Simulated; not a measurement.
# Al4W: relaxation and properties, part 4 of 4

Aim: for Al4W, find the equilibrium cell, compute bands, density of states and charges and compare with the cell as listed.

DFT PBE, scalar-relativistic, plane waves, PAW. Earlier steps stand in the parts before.

## Step 5: Back to the database's cell

Contents of input.yaml:

```yaml
crystal:
  lattice:
    - [2.6188421338, -8.8418526535, 0.0]
    - [2.6188421338, 8.8418526535, 0.0]
    - [-0.875774481, 0.0, 5.1242561015]
  atoms:
    - { symbol: Al, position: [0.85314796, 0.85314796, 0.48601672] }
    - { symbol: Al, position: [0.49551232, 0.49551232, 0.84769857] }
    - { symbol: Al, position: [0.26704419, 0.42101877, 0.31074862] }
    - { symbol: Al, position: [0.42101877, 0.26704419, 0.31074862] }
    - { symbol: Al, position: [0.0665712, 0.30307152, 0.784129] }
    - { symbol: Al, position: [0.30307152, 0.0665712, 0.784129] }
    - { symbol: Al, position: [0.69976736, 0.9489604, 0.19364318] }
    - { symbol: Al, position: [0.9489604, 0.69976736, 0.19364318] }
    - { symbol: Al, position: [0.07410418, 0.54249637, 0.41963281] }
    - { symbol: Al, position: [0.54249637, 0.07410418, 0.41963281] }
    - { symbol: Al, position: [0.72653751, 0.22706686, 0.92843811] }
    - { symbol: Al, position: [0.22706686, 0.72653751, 0.92843811] }
    - { symbol: W, position: [0.0095602, 0.0095602, 0.00682451] }
    - { symbol: W, position: [0.53366471, 0.80679383, 0.67000999] }
    - { symbol: W, position: [0.80679383, 0.53366471, 0.67000999] }
basis:
  ecutwfc: 420
kpoints:
  mp_grid: { grid: [8, 8, 8] }
hamiltonian:
  xc: pbe
scf:
  occupations: { method: gaussian, width: 0.1 }
output:
  forces: true
  stress: true
  eigenvalues: true
  populations: true
```

Started as:

```console
$ dft run input.yaml --threads 4 --pin off --max-ram 9216MiB --backend cpu --events-out ev --progress --plain --runs-dir out
```

Output, cut to the lines that bear on the results:

```text
[...]
SCF converged after 6 iterations
Free energy (F): -37606.651705 eV
[...]
E sigma→0 (E₀):  -37606.638123 eV
Entropy (-TS):   -0.027165 eV (-1.811 meV/atom)
Fermi energy:    10.662763 eV
[...]
--- Forces (eV/Å), atoms counted from 1 ---
  atom   1  Al     0.02653646     0.00000000    -0.00452190
  atom   2  Al    -0.01301186     0.00000000    -0.00160795
  atom   3  Al     0.00121420     0.01040901    -0.02352855
[...]
--- Löwdin populations: 15 sites ---
  site symbol       q [e]
     0     Al      2.9424
     1     Al      2.9483
     2     Al      2.9037
     3     Al      2.9037
     4     Al      2.9615
     5     Al      2.9615
     6     Al      2.9460
     7     Al      2.9460
     8     Al      2.9465
     9     Al      2.9465
    10     Al      2.9927
    11     Al      2.9927
    12      W     14.0198
    13      W     13.9797
    14      W     13.9797
  spilling = 0.008069 (of n_electrons = 78.000000)
```

Run time: 58 s. Hardware: 4 threads of Arm Neoverse V1, shared host; peak memory 1.6 GiB.

Per atom:

```
atom  Löwdin electrons
 Al1              2.94
 Al2              2.95
 Al3              2.90
 Al4              2.90
 Al5              2.96
 Al6              2.96
 Al7              2.95
 Al8              2.95
 Al9              2.95
Al10              2.95
Al11              2.99
Al12              2.99
 W13             14.02
 W14             13.98
 W15             13.98
```

The Löwdin counts miss 0.63 of the 78 electrons, which the atomic orbitals do not span, so they are no charges.

## Step 6: The listed cell with its atoms relaxed

Changes to input.yaml since step 5:

```diff
@@ -33,2 +33,5 @@
   eigenvalues: true
-  populations: true
+relax:
+  adjacent_minimum: "off"
+  f_tol: 0.01
+  max_steps: 40
```

Started as:

```console
$ dft run input.yaml --threads 4 --pin off --max-ram 9216MiB --backend cpu --events-out ev --progress --plain --runs-dir out
```

Output, cut to the lines that bear on the results:

```text
Warning: output.stress: scf.convergence.dr2_threshold = 1e-7 eV (the SCF's general default) is looser than the 1.5e-9 eV advised for a printed stress (1e-10 eV for each atom of the cell: 15). What an SCF threshold leaves in a stress goes as its square root, and in the free energy as the [...]
Warning: RAYON_NUM_THREADS=4 ignored (pool sized by the plan → 4); use --threads N
[...]
Pseudopotentials: kind: paw
Pseudopotential: Al, paw, valence charge 3, recommended cutoff 420 eV (normal), Al.paw
Pseudopotential: W, paw, valence charge 14, recommended cutoff 420 eV (normal), W.paw
[...]
    - { symbol: Al, position: [0.947982946372224, 0.6986002117516594, 0.1947332840131318] }
    - { symbol: Al, position: [0.07581247348554174, 0.5440549561696665, 0.4185958042220526] }
    - { symbol: Al, position: [0.5440549561696665, 0.07581247348554174, 0.4185958042220526] }
    - { symbol: Al, position: [0.7261824430756096, 0.22689865766546996, 0.9297620106928106] }
    - { symbol: Al, position: [0.22689865766546996, 0.7261824430756096, 0.9297620106928106] }
    - { symbol: W, position: [0.007992976177155619, 0.007992976177155619, 0.006303487984788784] }
    - { symbol: W, position: [0.5343284025154228, 0.8074205296889939, 0.6708571049220033] }
    - { symbol: W, position: [0.8074205296889939, 0.5343284025154228, 0.6708571049220033] }
```

Wall time 3.2 min (4 threads of Arm Neoverse V1, shared host); peak memory 1.7 GiB.

Relaxation path:

```csv
step,E - E(step 1) (eV/cell),largest force component (eV/Å)
1,0.0000,0.0949
2,-0.0021,0.0651
3,-0.0027,0.0131
4,-0.0028,0.0026
```

Step 1 is the start.

## Step 7: The same system, input altered

Contents of input.yaml:

```yaml
crystal:
  lattice:
    - [4.94889433, -16.70867973, 0.0]
    - [4.94889433, 16.70867973, 0.0]
    - [-1.65497389, 0.0, 9.6834405]
  atoms:
    - { symbol: Al, position: [0.8541863926, 0.8541863926, 0.4859607401] }
    - { symbol: Al, position: [0.4940659606, 0.4940659606, 0.8465411327] }
    - { symbol: Al, position: [0.2667519962, 0.4208656271, 0.3099385044] }
    - { symbol: Al, position: [0.4208656271, 0.2667519962, 0.3099385044] }
    - { symbol: Al, position: [0.0664979325, 0.3036758741, 0.7835822213] }
    - { symbol: Al, position: [0.3036758741, 0.0664979325, 0.7835822213] }
    - { symbol: Al, position: [0.6986002118, 0.9479829464, 0.194733284] }
    - { symbol: Al, position: [0.9479829464, 0.6986002118, 0.194733284] }
    - { symbol: Al, position: [0.0758124735, 0.5440549562, 0.4185958042] }
    - { symbol: Al, position: [0.5440549562, 0.0758124735, 0.4185958042] }
    - { symbol: Al, position: [0.7261824431, 0.2268986577, 0.9297620107] }
    - { symbol: Al, position: [0.2268986577, 0.7261824431, 0.9297620107] }
    - { symbol: W, position: [0.0079929762, 0.0079929762, 0.006303488] }
    - { symbol: W, position: [0.5343284025, 0.8074205297, 0.6708571049] }
    - { symbol: W, position: [0.8074205297, 0.5343284025, 0.6708571049] }
basis:
  ecutwfc: 420
kpoints:
  mp_grid: { grid: [8, 8, 8] }
hamiltonian:
  xc: pbe
scf:
  occupations: { method: gaussian, width: 0.1 }
  max_iter: 80
output:
  forces: true
  eigenvalues: true
  stress: true
```

Started as:

```console
$ dft run input.yaml --threads 4 --pin off --max-ram 9216MiB --backend cpu --events-out ev --progress --plain --runs-dir out
```

Output:

```text
Warning: RAYON_NUM_THREADS=4 ignored (pool sized by the plan → 4); use --threads N
Engine: dft, aarch64-unknown-linux-gnu
Pseudopotentials: kind: paw
Pseudopotential: Al, paw, valence charge 3, recommended cutoff 420 eV (normal), Al.paw
Pseudopotential: W, paw, valence charge 14, recommended cutoff 420 eV (normal), W.paw
Functional definition: PBE
  parameter kappa = 0.804
  parameter beta = 0.06672455060314922
  exchange = pbe_x(kappa = kappa, mu = beta*pi^2/3)
  correlation = pbe_c(beta = beta)
Crystal: 15 atoms, lattice volume = 1601.438 Å³
Basis set: ecut = 420 eV, 31325 PW (Γ), exchange–correlation on 240×240×144 points (8 copies of the dense FFT grid, shifted against one another)
Bands: 54, of which v1, the nominal top of the filled ones, is band 39 counted from 1 (38 counted from 0)
Symmetry: 2 space group operations
Space group: Cm (ITA 8), of the structure as read, at distance tolerance 1.2e-4 Å
k-points: 150 of 512 (time reversal used)
Non-local potential: Al, projectors of the file, l = 0: 2, l = 1: 2, l = 2: 1
Non-local potential: W, projectors of the file, l = 0: 3, l = 1: 2, l = 2: 2, l = 3: 1
PAW form: soft (Blöchl's): semilocal exchange-correlation on the pseudo side does not see the compensation charge
PAW one-centre angular grid: Al, 110 points (default); XC on 64 Gauss nodes
PAW one-centre angular grid: W, 590 points (default); XC on 64 Gauss nodes
Initial density: superposition of atomic densities (neutral atoms: chi_scale 0, normalization atom), corrected by the library's trained network
Initial wavefunctions: pseudopotential atomic-orbital guess
Functional: x = pbe(κ = 0.804, μ = 0.2195149727645171), c = pbe(β = 0.06672455060314922)
SCF iter   1: F=—  HF=-37540.509568 eV  |F-HF|=—  |Δ(HF+E_count)|=         —  Δρ=4.43e-2  dr2=1.92e2  ethr=1.77e-3  ⟨swp⟩=4.7  Hψ=28255  notcnv=0
preconditioner: auto → LDOS  [metal: Δε(μ)=0.000 eV  Ē_g=2.436 eV  σ=0.100 eV  W_gap=0.00  n_scr=130 (ndim 8)  ℏωp=6.8 eV  f_vac=0.056  D(μ)=57.13/eV (n_scr^D=428)  β→1.0]
SCF iter   2: F=—  HF=-37540.715995 eV  |F-HF|=—  |Δ(HF+E_count)|=   2.06e-1  Δρ=4.14e-2  dr2=1.60e2  ethr=1.77e-3  ⟨swp⟩=6.5  Hψ=22216  notcnv=0  defer=2
SCF iter   3: F=—  HF=-37539.242534 eV  |F-HF|=—  |Δ(HF+E_count)|=    1.47e0  Δρ=1.81e-2  dr2=3.00e1  ethr=1.77e-3  ⟨swp⟩=3.9  Hψ=19373  notcnv=0  defer=1
SCF iter   4: F=—  HF=-37539.280010 eV  |F-HF|=—  |Δ(HF+E_count)|=   3.75e-2  Δρ=1.29e-2  dr2=7.09e0  ethr=1.77e-3  ⟨swp⟩=2.3  Hψ=11107  notcnv=0
SCF iter   5: F=—  HF=-37539.185585 eV  |F-HF|=—  |Δ(HF+E_count)|=   9.44e-2  Δρ=9.45e-3  dr2=5.87e0  ethr=1.77e-3  ⟨swp⟩=1.4  Hψ=8723  notcnv=0
```

Run time: 4 min. Hardware: 4 threads of Arm Neoverse V1, shared host.

## Step 8: Diagnosis

The run was stopped at its time limit.

Lengths in bohr were typed where ångström are read, so every distance is 1.89 times too long and the bonds are broken. The shortest distance in the input is 4.81 Å, between atoms 3 (Al) and 14 (W).

What to do: divide the lengths by 1.8897.

## Step 9: Outcome

What follows sums up all 4 parts. Changes of volume or cell count from the first structure of part 1.

```
                                                               quantity                                                                        value
                                            relaxed cell (conventional)  a = 5.280 Å, b = 17.822 Å, c = 5.242 Å, α = 90.00°, β = 100.00°, γ = 90.00°
                                                   space group (0.01 Å)                                                                   Cm (No. 8)
                                                                 volume                                                                16.19 Å³/atom
formation energy (elements from runs with the same settings, not shown)                                                                -0.14 eV/atom
                                                                    gap                                                                 none (metal)
                                              states at the Fermi level                                                         5.76 per eV per cell
                                                            listed cell               3.4 meV/atom above the relaxed cell, 2.9 GPa, gap none (metal)
                                             listed cell, atoms relaxed               3.2 meV/atom above the relaxed cell, 2.8 GPa, gap none (metal)
                 step 7, run with an altered structure (against step 6)                                                    out of time, 5 SCF cycles
```

The cell grew by 2.3 % in volume on relaxing. It comes out metallic. Of the projected weight within 0.25 eV of the Fermi level, the largest part is W 5d (58 %) and Al 3p (34 %). Held at the listed cell, the crystal is under 2.8 GPa and lies 3.2 meV/atom higher. Spin-orbit coupling is left out, which matters for the bands of W.
